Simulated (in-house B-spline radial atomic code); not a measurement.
**I³⁰⁺: ionisation energy by several methods**

Aim: the ionisation energy of I³⁰⁺ by several methods, each as the difference of two self-consistent energies (I³⁰⁺ and the next ion, [Ar] 3d4).

Method: scalar-relativistic (X2C), several functionals, spin-polarised; spherical all-electron atom at the radial basis limit. Code: in-house B-spline radial atomic code version 1.

## Step 1: What is computed

* element: iodine (Z = 53)
* charge: +30
* electrons: 23
* configuration: [Ar] 3d5
* nucleus: Fermi, rms radius 4.750 fm

Outer shells as boxes (Hund's rule):

[Ar] 3d5
```
[Ar] core
3d [↑ ][↑ ][↑ ][↑ ][↑ ]
```

Where spins are not typed, each open shell is filled with up spins first.

## Step 2: PBE, a GGA

Settings of the run:

```ini
Z = 53
electrons = 23.0
configuration = [Ar] 3d5
hamiltonian = x2c
method = pbe,pbe
spin_polarised = True
nucleus = fermi
rms_radius = 4.75
mass_number = 127
atomic_mass = 126.904472592
speed_of_light = 137.035999084
```

Results of the run (chosen fields of its result record, rounded):

```text
status: converged
scf [iteration, energy, orbital gradient]:
  - [1, -6490.69630177, 3.92]
  - [2, -6528.82483371, 0.723]
  - [3, -6530.19470436, 0.291]
  - [4, -6530.4187307, 0.118]
  - [5, -6530.45956268, 0.0233]
  - [6, -6530.46136496, 0.000101]
  - [7, -6530.46136498, 5.26e-06]
  - [8, -6530.46136498, 2.89e-08]
energy [hartree]: {"total": -6530.46136498, "kinetic": 6954.88053647, "nuclear": -14710.8762463, "coulomb": 1364.2938408, "xc": -138.759495989}
orbitals [hartree, bohr; first row names the columns]:
  - ["name", "occ", "eps", "<r>", "<r^2>", "<1/r>", "r_max"]
  - ["1s up", 1.0, -1258.428, 0.026613, 0.00097008, 59.721, 0.01681]
  - ["1s down", 1.0, -1258.4234, 0.026612, 0.00097002, 59.722, 0.01681]
  - ["2s up", 1.0, -234.84243, 0.11612, 0.015946, 13.657, 0.098853]
  - ["2s down", 1.0, -234.25308, 0.11593, 0.015896, 13.684, 0.098739]
  - ["2p up", 3.0, -216.03866, 0.10166, 0.01261, 12.569, 0.079005]
  - ["2p down", 3.0, -215.5945, 0.10146, 0.012557, 12.591, 0.078898]
  - ["3s up", 1.0, -79.804841, 0.29704, 0.10063, 5.1253, 0.27659]
  - ["3s down", 1.0, -79.146785, 0.29809, 0.10132, 5.096, 0.27712]
  - ["3p up", 3.0, -73.763401, 0.2912, 0.098004, 4.7993, 0.26822]
  - ["3p down", 3.0, -73.081862, 0.29247, 0.098832, 4.7703, 0.26889]
  - ["3d up", 5.0, -65.497129, 0.26187, 0.079807, 4.5527, 0.21737]
sum_r [bohr^k]: {"-1": 283.9603, "1": 4.550124, "2": 1.300779}
radius_at_0.001 [bohr]: 0.8991
radius_enclosing [bohr]: {"0.5": 0.1785, "0.9": 0.374, "0.99": 0.5418}
slater [hartree]:
  F0(3p up,3p up): 3.0883
  F2(3p up,3p up): 1.551
  F0(3p up,3p down): 3.0815
  F2(3p up,3p down): 1.5485
  F0(3p up,3d up): 3.2245
  F2(3p up,3d up): 1.5537
  G1(3p up,3d up): 1.6903
  G3(3p up,3d up): 1.1201
  F0(3p down,3p down): 3.0748
  F2(3p down,3p down): 1.5461
  F0(3p down,3d up): 3.2168
  F2(3p down,3d up): 1.55
  F0(3d up,3d up): 3.4563
  F2(3d up,3d up): 1.7699
  F4(3d up,3d up): 1.1408
ionisation_energy [hartree]: 67.0555907
```

It took 0.16 s on 1 thread, shared host.

The run also solves the next ion with the same method; the record keeps the difference, ionisation_energy. radius_at_0.001 is where the density falls to 0.001 electrons per bohr³.

Radial density 4πr²n(r) and radial functions P(r) = rR(r):

```tsv
r (bohr)	4πr²n	3p down	3d up
0.00172	6.619	0.0091	0.0000
0.00241	10.87	0.0160	0.0001
0.00338	17.41	0.0284	0.0003
0.00473	26.77	0.0500	0.0007
0.00663	39.10	0.0878	0.0017
0.00929	52.99	0.1522	0.0043
0.0130	64.80	0.2573	0.0108
0.0182	69.56	0.4203	0.0262
0.0256	65.14	0.6541	0.0627
0.0358	59.43	0.9302	0.1417
0.0502	66.50	1.1642	0.3036
0.0703	83.41	1.1616	0.5976
0.0985	80.83	0.6790	1.0534
0.138	55.09	-0.3548	1.5984
0.193	49.30	-1.5262	1.9860
0.271	53.16	-2.0499	1.8899
0.379	27.02	-1.5329	1.2568
0.532	4.284	-0.6184	0.5069
0.745	0.1522	-0.1155	0.1035
1.04	0.0007509	-0.0077	0.0083
```

Clear maxima of the radial density (full grid of the record): 0.018, 0.083, 0.23 bohr.

X-ray form factor of the spherical density:

```tsv
sinθ/λ (1/Å)	f (electrons)
0	23.000
0.1	22.904
0.2	22.621
0.3	22.160
0.4	21.537
0.6	19.895
0.8	17.898
1	15.764
1.4	11.804
1.8	8.889
2.5	6.222
4	3.983
6	2.090
```

## Step 3: BLYP, a GGA

Settings: those of step 2 with these lines changed.

```diff
@@ -4,3 +4,3 @@
 hamiltonian = x2c
-method = pbe,pbe
+method = b88,lyp
 spin_polarised = True
```

Result record:

```text
status: converged
iterations: 8
energy [hartree]: {"total": -6531.21760927, "kinetic": 6955.75575232, "nuclear": -14711.8336573, "coulomb": 1364.38256272, "xc": -139.522267025}
orbitals [hartree, bohr; first row names the columns]:
  - ["name", "occ", "eps", "<r>"]
  - ["1s up", 1.0, -1258.6082, 0.026612]
  - ["1s down", 1.0, -1258.6025, 0.026612]
  - ["2s up", 1.0, -234.86237, 0.11611]
  - ["2s down", 1.0, -234.27848, 0.11594]
  - ["2p up", 3.0, -216.0711, 0.10165]
  - ["2p down", 3.0, -215.62831, 0.10145]
  - ["3s up", 1.0, -79.790293, 0.29709]
  - ["3s down", 1.0, -79.130446, 0.29809]
  - ["3p up", 3.0, -73.755028, 0.29122]
  - ["3p down", 3.0, -73.073769, 0.29243]
  - ["3d up", 5.0, -65.492588, 0.26186]
sum_r [bohr^k]: {"-1": 283.9789, "1": 4.550031, "2": 1.300846}
ionisation_energy [hartree]: 67.0524891
```

It took 0.16 s on 1 thread, shared host.

## Step 4: BP86, a GGA

Settings: those of step 3 with these lines changed.

```diff
@@ -4,3 +4,3 @@
 hamiltonian = x2c
-method = b88,lyp
+method = b88,p86
 spin_polarised = True
```

Result record:

```text
status: converged
iterations: 8
energy [hartree]: {"total": -6531.57271415, "kinetic": 6956.18875853, "nuclear": -14712.3441694, "coulomb": 1364.47010146, "xc": -139.887404745}
orbitals [hartree, bohr; first row names the columns]:
  - ["name", "occ", "eps", "<r>"]
  - ["1s up", 1.0, -1258.6576, 0.026611]
  - ["1s down", 1.0, -1258.652, 0.02661]
  - ["2s up", 1.0, -234.87408, 0.1161]
  - ["2s down", 1.0, -234.29348, 0.11593]
  - ["2p up", 3.0, -216.07366, 0.10165]
  - ["2p down", 3.0, -215.634, 0.10145]
  - ["3s up", 1.0, -79.814119, 0.29699]
  - ["3s down", 1.0, -79.17103, 0.29803]
  - ["3p up", 3.0, -73.771844, 0.29114]
  - ["3p down", 3.0, -73.10648, 0.29238]
  - ["3d up", 5.0, -65.499741, 0.26182]
sum_r [bohr^k]: {"-1": 283.9892, "1": 4.549265, "2": 1.300119}
ionisation_energy [hartree]: 67.0589276
```

Wall time 0.16 s (1 thread, shared host).

## Step 5: revTPSS, a meta-GGA

Settings: those of step 4 with these lines changed.

```diff
@@ -4,3 +4,3 @@
 hamiltonian = x2c
-method = b88,p86
+method = revtpss,revtpss
 spin_polarised = True
```

Result record:

```text
status: converged
iterations: 7
energy [hartree]: {"total": -6529.9245193, "kinetic": 6953.99567789, "nuclear": -14709.7504037, "coulomb": 1364.04372609, "xc": -138.213519568}
orbitals [hartree, bohr; first row names the columns]:
  - ["name", "occ", "eps", "<r>"]
  - ["1s up", 1.0, -1259.6209, 0.026601]
  - ["1s down", 1.0, -1259.6154, 0.026601]
  - ["2s up", 1.0, -235.00037, 0.11607]
  - ["2s down", 1.0, -234.49603, 0.11586]
  - ["2p up", 3.0, -216.04275, 0.10169]
  - ["2p down", 3.0, -215.63192, 0.10147]
  - ["3s up", 1.0, -79.931193, 0.29689]
  - ["3s down", 1.0, -79.259335, 0.29801]
  - ["3p up", 3.0, -73.818995, 0.29121]
  - ["3p down", 3.0, -73.098285, 0.29262]
  - ["3d up", 5.0, -65.496371, 0.26195]
sum_r [bohr^k]: {"-1": 283.9385, "1": 4.55077, "2": 1.300962}
ionisation_energy [hartree]: 67.0505298
```

It took 0.22 s on 1 thread, shared host.

Meta-GGA runs start from a PBE run whose iterations are not counted.

## Step 6: OLYP, a GGA

Settings: those of step 5 with these lines changed.

```diff
@@ -4,3 +4,3 @@
 hamiltonian = x2c
-method = revtpss,revtpss
+method = optx,lyp
 spin_polarised = True
```

Result record:

```text
status: converged
iterations: 8
energy [hartree]: {"total": -6532.27954628, "kinetic": 6956.46057071, "nuclear": -14713.1868025, "coulomb": 1365.083762, "xc": -140.637076479}
orbitals [hartree, bohr; first row names the columns]:
  - ["name", "occ", "eps", "<r>"]
  - ["1s up", 1.0, -1258.3502, 0.026617]
  - ["1s down", 1.0, -1258.3428, 0.026617]
  - ["2s up", 1.0, -235.0496, 0.11612]
  - ["2s down", 1.0, -234.4058, 0.11589]
  - ["2p up", 3.0, -216.26137, 0.10166]
  - ["2p down", 3.0, -215.78375, 0.10141]
  - ["3s up", 1.0, -79.929717, 0.29679]
  - ["3s down", 1.0, -79.236666, 0.29789]
  - ["3p up", 3.0, -73.893174, 0.2909]
  - ["3p down", 3.0, -73.163039, 0.29229]
  - ["3d up", 5.0, -65.650325, 0.2615]
sum_r [bohr^k]: {"-1": 284.0009, "1": 4.546228, "2": 1.298172}
ionisation_energy [hartree]: 67.2079811
```

Run time: 0.15 s. Hardware: 1 thread, shared host.

## Step 7: Results

| method | rung | total energy (hartree) | ΔSCF (eV) | −ε highest (eV) | ΔSCF less tabulated (eV) |
| --- | --- | --- | --- | --- | --- |
| PBE | GGA | -6530.4614 | 1824.68 | 1782.27 (3d up) | +12.68 |
| BLYP | GGA | -6531.2176 | 1824.59 | 1782.14 (3d up) | +12.59 |
| BP86 | GGA | -6531.5727 | 1824.77 | 1782.34 (3d up) | +12.77 |
| OLYP | GGA | -6532.2795 | 1828.82 | 1786.44 (3d up) | +16.82 |
| revTPSS | meta-GGA | -6529.9245 | 1824.54 | 1782.25 (3d up) | +12.54 |

What this shows: The tabulated ionisation energy is 1812 ± 4 eV (tabulated theoretical; NIST Atomic Spectra Database). revTPSS comes nearest (+12.54 eV) and OLYP is farthest (+16.82 eV, 0.93 %). All methods miss on the same side by much the same amount, which points to something that they share. Relativistic terms that these runs lack can be as large as the gaps between close methods, so the nearest may be so by luck. PBE is off by +12.68 eV. Spin-orbit coupling is left out. Open shells are averaged (over orientations, and over spins where the run is restricted), while tables refer to the lowest levels.

Members of this set that are not shown: 2 used exact exchange with fractional occupations of an open shell, which is unsound here.

What each method cost (CPU seconds, one thread, shared host; runs marked * also made radial tables):

| method | CPU time | miss (eV) |
| --- | --- | --- |
| OLYP | 0.15 s | +16.82 |
| PBE* | 0.16 s | +12.68 |
| BLYP* | 0.16 s | +12.59 |
| BP86* | 0.16 s | +12.77 |
| revTPSS | 0.22 s | +12.54 |
